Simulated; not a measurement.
**Bi4Se3: elastic constants**

This session takes Bi4Se3 and sets out to find the equilibrium cell, relax to small forces and stress and compute the elastic constants.

Method: DFT LDA, scalar-relativistic, plane waves, PAW.

## Step 1: The starting structure

It takes space group R-3m (No. 166, trigonal). The conventional cell has a = 4.270 Å, b = 4.270 Å, c = 40.000 Å, α = 90.00°, β = 90.00°, γ = 120.00°. Around Bi (site symmetry 3m) lie 3 Bi at 3.04 Å and 3 Se at 3.46 Å. Bi (site symmetry 3m) has 6 Se at 2.88 to 3.08 Å in its first shell of neighbours. Se (site symmetry 3m) has 6 Bi at 2.88 to 3.46 Å in its first shell of neighbours. Se (site symmetry -3m) has 6 Bi at 3.08 Å in its first shell of neighbours.

As a file:

```
CELL_PARAMETERS angstrom
2.13500 1.23264 13.33333
-2.13500 1.23264 13.33333
0.00000 -2.46529 13.33333
ATOMIC_POSITIONS crystal
Bi 0.14450 0.14450 0.14450
Bi 0.85550 0.85550 0.85550
Bi 0.28700 0.28700 0.28700
Bi 0.71300 0.71300 0.71300
Se 0.41700 0.41700 0.41700
Se 0.58300 0.58300 0.58300
Se 0.00000 0.00000 0.00000
```

The structure comes from the Crystallography Open Database.

## Step 2: Probe: one point at the start

input.yaml

```yaml
crystal:
  lattice:
    - [2.1350003304, 1.2326430154, 13.33333]
    - [-2.1350003304, 1.2326430154, 13.33333]
    - [0.0, -2.4652860309, 13.33333]
  atoms:
    - { symbol: Bi, position: [0.1445, 0.1445, 0.1445] }
    - { symbol: Bi, position: [0.8555, 0.8555, 0.8555] }
    - { symbol: Bi, position: [0.287, 0.287, 0.287] }
    - { symbol: Bi, position: [0.713, 0.713, 0.713] }
    - { symbol: Se, position: [0.417, 0.417, 0.417] }
    - { symbol: Se, position: [0.583, 0.583, 0.583] }
    - { symbol: Se, position: [0.0, 0.0, 0.0] }
basis:
  ecutwfc: 420
kpoints:
  mp_grid: { grid: [6, 6, 6] }
hamiltonian:
  xc: lda
scf:
  occupations: { method: gaussian, width: 0.1 }
output:
  forces: true
  stress: true
  eigenvalues: true
```

The run is started by

```console
dft run input.yaml --threads 4 --pin off --max-ram 12288MiB --backend cpu --events-out ev --progress --plain --runs-dir out
```

Log, cut to the lines that bear on the results:

```text
[...]
SCF converged after 8 iterations
Free energy (F): -64495.018554 eV
[...]
E sigma→0 (E₀):  -64495.015070 eV
Entropy (-TS):   -0.006967 eV (-0.995 meV/atom)
Fermi energy:    9.382527 eV
[...]
--- Forces (eV/Å), atoms counted from 1 ---
  atom   1  Bi     0.00000000    -0.00000000     0.28579106
  atom   2  Bi    -0.00000000     0.00000000    -0.28579106
  atom   3  Bi     0.00000000    -0.00000000     0.12858689
  atom   4  Bi     0.00000000     0.00000000    -0.12858689
  atom   5  Se     0.00000000    -0.00000000     0.05754989
  atom   6  Se     0.00000000     0.00000000    -0.05754989
  atom   7  Se    -0.00000000     0.00000000    -0.00000000
[...]
--- Stress (GPa, compression-positive) ---
       -1.909789       0.000000       0.000000
        0.000000      -1.909789       0.000000
        0.000000       0.000000      -2.177821
  P = ⅓ Tr σ = -1.9991 GPa (-19.991 kbar)
--- Band table (eV; the first three rows and the last of 32) ---
[...]
```

It took 12 s on 4 threads of Intel Xeon at 2.50GHz (Skylake/Cascade Lake), shared host; peak memory 0.79 GiB.

The probe gives pressure -2.0 GPa, largest force 0.29 eV/Å, gap on this mesh none (metal). The gap decides the next run's mesh: 12×12×12 points.

## Step 3: Full relaxation

input.yaml: that of step 2 with these lines changed.

```diff
@@ -16,3 +16,3 @@
 kpoints:
-  mp_grid: { grid: [6, 6, 6] }
+  mp_grid: { grid: [12, 12, 12] }
 hamiltonian:
@@ -25 +25,10 @@
   eigenvalues: true
+  write_density: true
+  write_potential: true
+  elf: true
+  volumetric_format: npy
+relax:
+  adjacent_minimum: "off"
+  f_tol: 0.005
+  max_steps: 80
+  cell: { stress_tol: 0.05 }
```

The run is started by

```console
dft run input.yaml --threads 4 --pin off --max-ram 12288MiB --backend cpu --events-out ev --progress --plain --runs-dir out
```

Log:

```text
Warning: RAYON_NUM_THREADS=4 ignored (pool sized by the plan → 4); use --threads N
basis.fft_grid_basis auto: the FFT boxes are laid along the combinations [[1, -1, 0], [0, 1, 0], [0, -1, 1]] of the cell's own vectors, 4.270, 13.559 and 4.270 Å long. The dense box has 30×96×30 points. Along the cell's own vectors, as sized, it would have 96×96×96, 10.24 times as many. Of the 12 symmetry operations that the crystal satisfies within crystal.symmetry.tolerance (time reversal apart; of a slab, those that keep its plane) the dense box along the cell's own vectors carries 12, and the one as laid loses 8 of those. basis.fft_grid_basis: typed keeps the cell's own vectors: state it where this run's energies or levels are differenced outside the engine with another run's, or held beside a run that keeps those vectors. Those combinations have planes normal to reciprocal vector 3, as the cell's own vectors have. Each planar average written beside output.write_density, output.write_potential has a row for each plane of the box: 30. The volumetric files lie along those combinations, not along the cell's own vectors: a cube or XSF file states them, and fields.json those of NumPy files.
Engine: dft, x86_64-unknown-linux-gnu
Pseudopotentials: kind: paw
Pseudopotential: Bi, paw, valence charge 15, recommended cutoff 420 eV (normal), Bi.paw
Pseudopotential: Se, paw, valence charge 16, recommended cutoff 420 eV (normal), Se.paw
Functional definition: SPW92
  exchange = slater_x
  correlation = pw_c
Crystal: 7 atoms, lattice volume = 210.535 Å³
Basis set: ecut = 420 eV, 4095 PW (Γ), FFT grids on a1−a2, a2, −a2+a3
Bands: 65, of which v1, the nominal top of the filled ones, is band 54 counted from 1 (53 counted from 0)
Symmetry: 12 space group operations
Space group: R-3m (ITA 166), of the structure as read, at distance tolerance 5.9e-5 Å
k-points: 189 of 1728
Non-local potential: Bi, projectors of the file, l = 0: 2, l = 1: 2, l = 2: 2, l = 3: 2
Non-local potential: Se, projectors of the file, l = 0: 2, l = 1: 2, l = 2: 3, l = 3: 1
PAW form: soft (Blöchl's): semilocal exchange-correlation on the pseudo side does not see the compensation charge
PAW frozen core: Bi, regenerated for the run's functional, and the local potential with it (the file was generated under x = pbe(κ = 0.804, μ = 0.2195149727645171), c = pbe(β = 0.06672455060314922))
PAW frozen core: Se, regenerated for the run's functional, and the local potential with it (the file was generated under x = pbe(κ = 0.804, μ = 0.2195149727645171), c = pbe(β = 0.06672455060314922))
PAW one-centre angular grid: Bi, 590 points (default); XC on 64 Gauss nodes
PAW one-centre angular grid: Se, 590 points (default); XC on 64 Gauss nodes
Initial density: superposition of atomic densities (neutral atoms: chi_scale 0, normalization atom), corrected by the library's trained network
Initial wavefunctions: pseudopotential atomic-orbital guess
Functional: x = slater, c = lda
SCF iter   1: F=—  HF=-64495.007054 eV  |F-HF|=—  |Δ(HF+E_count)|=         —  Δρ=4.01e-3  dr2=4.07e-2  ethr=1.77e-3  ⟨swp⟩=8.7  Hψ=52436  notcnv=0  defer=3
preconditioner: auto → LDOS  [metal: Δε(μ)=0.023 eV  Ē_g=8.951 eV  σ=0.100 eV  W_gap=0.13  n_scr=58 (ndim 8)  ℏωp=15.8 eV  f_vac=0.015  D(μ)=0.60/eV (n_scr^D=2)  β→1.0]
SCF iter   2: F=—  HF=-64495.024088 eV  |F-HF|=—  |Δ(HF+E_count)|=   1.70e-2  Δρ=4.26e-3  dr2=1.76e-1  ethr=3.77e-5  ⟨swp⟩=2.8  Hψ=25276  notcnv=0  defer=596
SCF iter   3: F=—  HF=-64495.005787 eV  |F-HF|=—  |Δ(HF+E_count)|=   1.83e-2  Δρ=2.30e-3  dr2=1.08e-1  ethr=3.77e-5  ⟨swp⟩=2.0  Hψ=20516  notcnv=0  defer=596
SCF iter   4: F=—  HF=-64494.996483 eV  |F-HF|=—  |Δ(HF+E_count)|=   9.30e-3  Δρ=8.45e-4  dr2=7.58e-3  ethr=3.77e-5  ⟨swp⟩=1.8  Hψ=13076  notcnv=0  defer=550
SCF iter   5: F=—  HF=-64494.995460 eV  |F-HF|=—  |Δ(HF+E_count)|=   1.02e-3  Δρ=1.49e-4  dr2=2.68e-4  ethr=7.02e-6  ⟨swp⟩=1.7  Hψ=12902  notcnv=0  defer=479
SCF iter   6: F=—  HF=-64494.995436 eV  |F-HF|=—  |Δ(HF+E_count)|=   2.39e-5  Δρ=1.92e-5  dr2=1.96e-6  ethr=2.48e-7  ⟨swp⟩=2.0  Hψ=14170  notcnv=0  defer=444
SCF iter   7: F=—  HF=-64494.995178 eV  |F-HF|=—  |Δ(HF+E_count)|=   2.58e-4  Δρ=6.73e-6  dr2=6.09e-8  ethr=9.26e-11  ⟨swp⟩=13.5  Hψ=108476  notcnv=0
SCF iter   8: F=-64494.995178 eV  HF=-64494.995178 eV  |F-HF|=4.14e-9  |Δ(HF+E_count)|=   1.00e-8  Δρ=2.18e-6  dr2=6.79e-9  ethr=5.64e-11  ⟨swp⟩=6.6  Hψ=81063  notcnv=0
SCF 1 converged in 8 iterations: F = -64494.995178 eV  dr2 = 6.79e-9
relax step   1: F+E_penalty+E_count = -64494.99517820 eV  Δ(F+E_penalty+E_count) = +0.000e0 eV  max|allowed force component| = 2.622e-1 eV/Å  Δτ_max = 0.0000 Å  P = -1.956 GPa  Ω = 210.535 Å³  (8 SCF iters, dr2 threshold 1.00e-7 eV, accepted)
[... from here on, the SCF cycles and remarks between the steps are left out ...]
relax step   2: F+E_penalty+E_count = -64494.98918990 eV  Δ(F+E_penalty+E_count) = +5.988e-3 eV  max|allowed force component| = 7.485e-1 eV/Å  Δτ_max = 0.0459 Å  P = +2.009 GPa  Ω = 197.702 Å³  energy of the carried Pulay correction = +2.180e-3 eV  (9 SCF iters, dr2 threshold 7.00e-7 eV, rejected (line search))
relax step   3: F+E_penalty+E_count = -64495.04898789 eV  Δ(F+E_penalty+E_count) = -5.381e-2 eV  max|allowed force component| = 7.944e-2 eV/Å  Δτ_max = 0.0167 Å  P = -0.565 GPa  Ω = 205.041 Å³  energy of the carried Pulay correction = +9.167e-4 eV  (10 SCF iters, accepted)
relax step   4: F+E_penalty+E_count = -64495.05874689 eV  Δ(F+E_penalty+E_count) = -9.759e-3 eV  max|allowed force component| = 2.396e-2 eV/Å  Δτ_max = 0.0369 Å  P = -0.413 GPa  Ω = 203.243 Å³  energy of the carried Pulay correction = +1.222e-3 eV  (7 SCF iters, dr2 threshold 7.00e-7 eV, accepted)
relax step   5: F+E_penalty+E_count = -64495.06082774 eV  Δ(F+E_penalty+E_count) = -2.081e-3 eV  max|allowed force component| = 5.945e-2 eV/Å  Δτ_max = 0.0153 Å  P = +0.225 GPa  Ω = 200.544 Å³  energy of the carried Pulay correction = +1.685e-3 eV  (7 SCF iters, dr2 threshold 5.36e-7 eV, accepted)
relax step   6: F+E_penalty+E_count = -64495.06174608 eV  Δ(F+E_penalty+E_count) = -9.183e-4 eV  max|allowed force component| = 1.918e-3 eV/Å  Δτ_max = 0.0064 Å  P = +0.004 GPa  Ω = 201.347 Å³  energy of the carried Pulay correction = +1.547e-3 eV  (6 SCF iters, dr2 threshold 2.21e-7 eV, accepted)
relax step   7: F+E_penalty+E_count = -64495.06017161 eV  Δ(F+E_penalty+E_count) = +1.574e-3 eV  max|allowed force component| = 1.875e-3 eV/Å  Δτ_max = 0.0000 Å  P = +0.004 GPa  Ω = 201.347 Å³  stress off target by 5.72e-3 GPa  SCF on the basis re-selected at this cell (its energy is not comparable with the rows above)  (8 SCF iters)
basis re-selected at this cell: Δ(F+E_penalty+E_count) = +1.574e-3 eV, ΔP = +0.000 GPa vs the last step (what re-selecting the basis moved, of the pressure what is left beyond the Pulay correction that the steps carried, after the strain that the cell walked since its last selection, with what the two solves' SCF thresholds leave and, on support functions, any second-order correction that the steps lacked; it is no measure of the basis error at this ecutwfc). The dense FFT grid was sized anew with the basis: this SCF ran on 30×90×30 points, the steps before it on 30×96×30, so part of this shift can come from that change (see relax.cell in the input reference). This SCF's stress stands 5.72e-3 GPa from its target on what of the cell is left free (relax.cell.stress_tol is 5.00e-2 GPa) and its largest allowed force component is 1.88e-3 eV/Å (relax.f_tol is 5.00e-3 eV/Å): within both
SCF converged after 8 iterations
Free energy (F): -64495.060172 eV
Harris-Foulkes:  -64495.060172 eV  (|F-HF|=2.91e-11)
Internal energy: -64495.057645 eV  (E = F + TS)
E sigma→0 (E₀):  -64495.058908 eV
Entropy (-TS):   -0.002527 eV (-0.361 meV/atom)
Fermi energy:    9.991140 eV
--- Per-component energies (eV) ---
  E_band       = -1513.671964
  E_kinetic    = 1570.874408
  E_local      = -13458.994109  (includes V_loc(G=0)·N_el)
  E_nonlocal   = 490.575122
  E_hartree    = 5638.578061
  E_xc         = -916.016131
  E_vxc        = -877.908330  (∫ρ·V_xc dr)
  E_paw        = -46891.317881  (= ΣΔE_a)
  E_vpaw       = -515.371292  (= ΣTr[D̂ρ^β])
  E_aug_tail   = -0.003922  (compensation charges beyond the density's cutoff)
  E_ewald      = -10935.385740
  E_core_change = 6.632547  (= ΣΔE_core)
  E_smearing   = -0.002527  (= −TS)
  E_closure    = -0.000000  (closes the sum)
  Σ components = -64495.060172   (vs F -64495.060172, Δ=0.00e0)
--- Forces (eV/Å), atoms counted from 1 ---
  atom   1  Bi    -0.00000000    -0.00000000     0.00187512
  atom   2  Bi     0.00000000     0.00000000    -0.00187512
  atom   3  Bi     0.00000000    -0.00000000     0.00140196
  atom   4  Bi    -0.00000000     0.00000000    -0.00140196
  atom   5  Se     0.00000000     0.00000000    -0.00095397
  atom   6  Se    -0.00000000    -0.00000000     0.00095397
  atom   7  Se    -0.00000000     0.00000000    -0.00000000
  max |Σ_I F_I| component: 1.16e-18 eV/Å
--- Stress (GPa, compression-positive) ---
        0.003678       0.000000       0.000000
        0.000000       0.003678      -0.000000
        0.000000      -0.000000       0.005715
  P = ⅓ Tr σ = 0.0044 GPa (0.044 kbar)
--- Band table (eV; the first three rows and the last of 189) ---
  k-point 0: bands = ["-38.1524", "-38.1524", "-38.1524", "-38.1524", "-38.1461", "-38.1461", "-38.1461", "-38.1461", "-38.1429", "-38.1429", "-38.0639", "-38.0631", "-38.0631", "-38.0531", "-38.0531", "-13.4113", "-13.4113", "-13.4075", "-13.4075", "-13.3897", "-13.3876", "-13.3869", "-13.3869", "-13.3808", "-13.3808", "-12.5561", "-12.5561", "-12.4072", "-12.3935", "-12.3935", "-12.2065", "-12.1957", "-12.1957", "-12.0845", "-12.0845", "-5.0107", "-4.4203", "-3.5314", "-2.4702", "-0.5609", "0.8763", "1.6367", "7.2310", "7.2310", "7.3578", "7.4484", "7.4484", "7.4763", "7.8317", "7.8317", "8.2282", "9.0879", "9.8862", "9.8862", "10.8238", "10.8238", "10.8773", "10.9581", "11.5650", "11.5650", "12.2960", "12.9660", "12.9660", "15.4062", "15.8312"]
[... 3 lines left out ...]
--- Relaxed structure (6 steps of the walk, 5 accepted, 1 SCFs on fresh bases) ---
  F+E_penalty+E_count = -64495.06017161 eV   max|allowed force component| = 1.875e-3 eV/Å   (the final SCF, on the basis selected at the relaxed cell)
  cell:  # Å, volume = 201.3472 Å³
    - [2.1171417032459114, 1.2223323322653985, 12.967465848368487]
    - [-2.1171417032459114, 1.2223323322653985, 12.967465848368487]
    - [5.2720577674632195e-34, -2.4446646645794248, 12.967465848363904]
  atoms:
    - { symbol: Bi, position: [0.14432101229591862, 0.14432101229591862, 0.14432101229591865] }
    - { symbol: Bi, position: [0.8556789877040814, 0.8556789877040814, 0.8556789877040815] }
    - { symbol: Bi, position: [0.2869597398978246, 0.2869597398978246, 0.28695973989782464] }
    - { symbol: Bi, position: [0.7130402601021752, 0.7130402601021752, 0.7130402601021752] }
    - { symbol: Se, position: [0.41868292388674755, 0.41868292388674755, 0.4186829238867477] }
    - { symbol: Se, position: [0.5813170761132523, 0.5813170761132523, 0.5813170761132525] }
    - { symbol: Se, position: [-3.09772126728527e-20, -3.097721267285272e-20, -3.0977212671675894e-20] }
```

Run time: 12 min. Hardware: 4 threads of Intel Xeon at 2.50GHz (Skylake/Cascade Lake), shared host; peak memory 1.9 GiB.

Step by step:

```
step  E - E(step 1) (eV/cell)  largest force component (eV/Å)  pressure (GPa)  volume (Å³)
   1                   0.0000                          0.2622           -1.96       210.54
   2                   0.0060                          0.7485            2.01       197.70
   3                  -0.0538                          0.0794           -0.56       205.04
   4                  -0.0636                          0.0240           -0.41       203.24
   5                  -0.0657                          0.0595            0.23       200.54
   6                  -0.0666                          0.0019            0.00       201.35
   7                  -0.0650                          0.0019            0.00       201.35
```

Step 1 is the start. Step 7 repeats the geometry before it on a plane-wave basis chosen anew for that cell, so its energy need not be comparable with the rows above. Step 2 was tried and not accepted.

Lengths and angles in the start's conventional setting:

|  | before | after | change |
| --- | --- | --- | --- |
| a (Å) | 4.270 | 4.234 | -0.8 % |
| b (Å) | 4.270 | 4.234 | -0.8 % |
| c (Å) | 40.000 | 38.902 | -2.7 % |
| volume (Å³/atom) | 30.08 | 28.76 | -4.4 % |
| shortest distance (Å) | 2.882 | 2.877 | -0.2 % |
| space group (0.01 Å) | R-3m | R-3m | same |

The run keeps the 12 symmetry operations of the start, so it could not have lowered the symmetry.

Axes a, b and c in the maps are those of this run's conventional cell (a, b, c = 4.234, 4.234, 38.902 Å).

Density in a lattice plane of the grid's cell (edges 4.23 and 38.90 Å, at 0.000 of the third edge), which holds Bi and Se.

Ten even steps from ' ' (0.02 e/Å³) to '@' (45.28 e/Å³):
```
            
            
..          
            
            
..          
            
            
            
            
            
            
            
..          
            
            
..          
            
            
@@          
```
Columns run along the first of these edges and rows up along the second, over one cell in 6 and 20 even steps from the bottom left corner. Atoms in the plane (fractional): Bi at (1.00, 0.14), Bi at (1.00, 0.86), Bi at (1.00, 0.29), Bi at (1.00, 0.71), Se at (0.00, 0.42), Se at (0.00, 0.58), Se at (0.00, 0.00).

ELF in the same plane.

Ten even steps from ' ' (0.02) to '@' (0.76):
```
    --==--  
::..--##--..
..==++::++==
  ..==++==..
--::**%%**::
::++::..::++
    --++--  
@@@@==::==@@
@@++..--..++
  ..++**++..
@@++..--..++
@@@@==::==@@
    --++--  
::++::..::++
--::**%%**::
  ..==++==..
..==++::++==
::..--##--..
    --==--  
..@@**  **@@
```
Columns run along the first of these edges and rows up along the second, over one cell in 6 and 20 even steps from the bottom left corner. Atoms in the plane (fractional): Bi at (1.00, 0.14), Bi at (1.00, 0.86), Bi at (1.00, 0.29), Bi at (1.00, 0.71), Se at (0.00, 0.42), Se at (0.00, 0.58), Se at (0.00, 0.00).

Both are smooth fields of the valence electrons: close to the nuclei they are not physical.

The highest ELF values outside the cores: 0.84 beside Se, off the lines to its neighbours, 0.8 Å from Se; 0.80 in the shell around Se, 0.8 Å from Se; 0.50 on the Bi–Bi line, 1.5 Å from Bi.

(Part 1 of 3 ends here.)
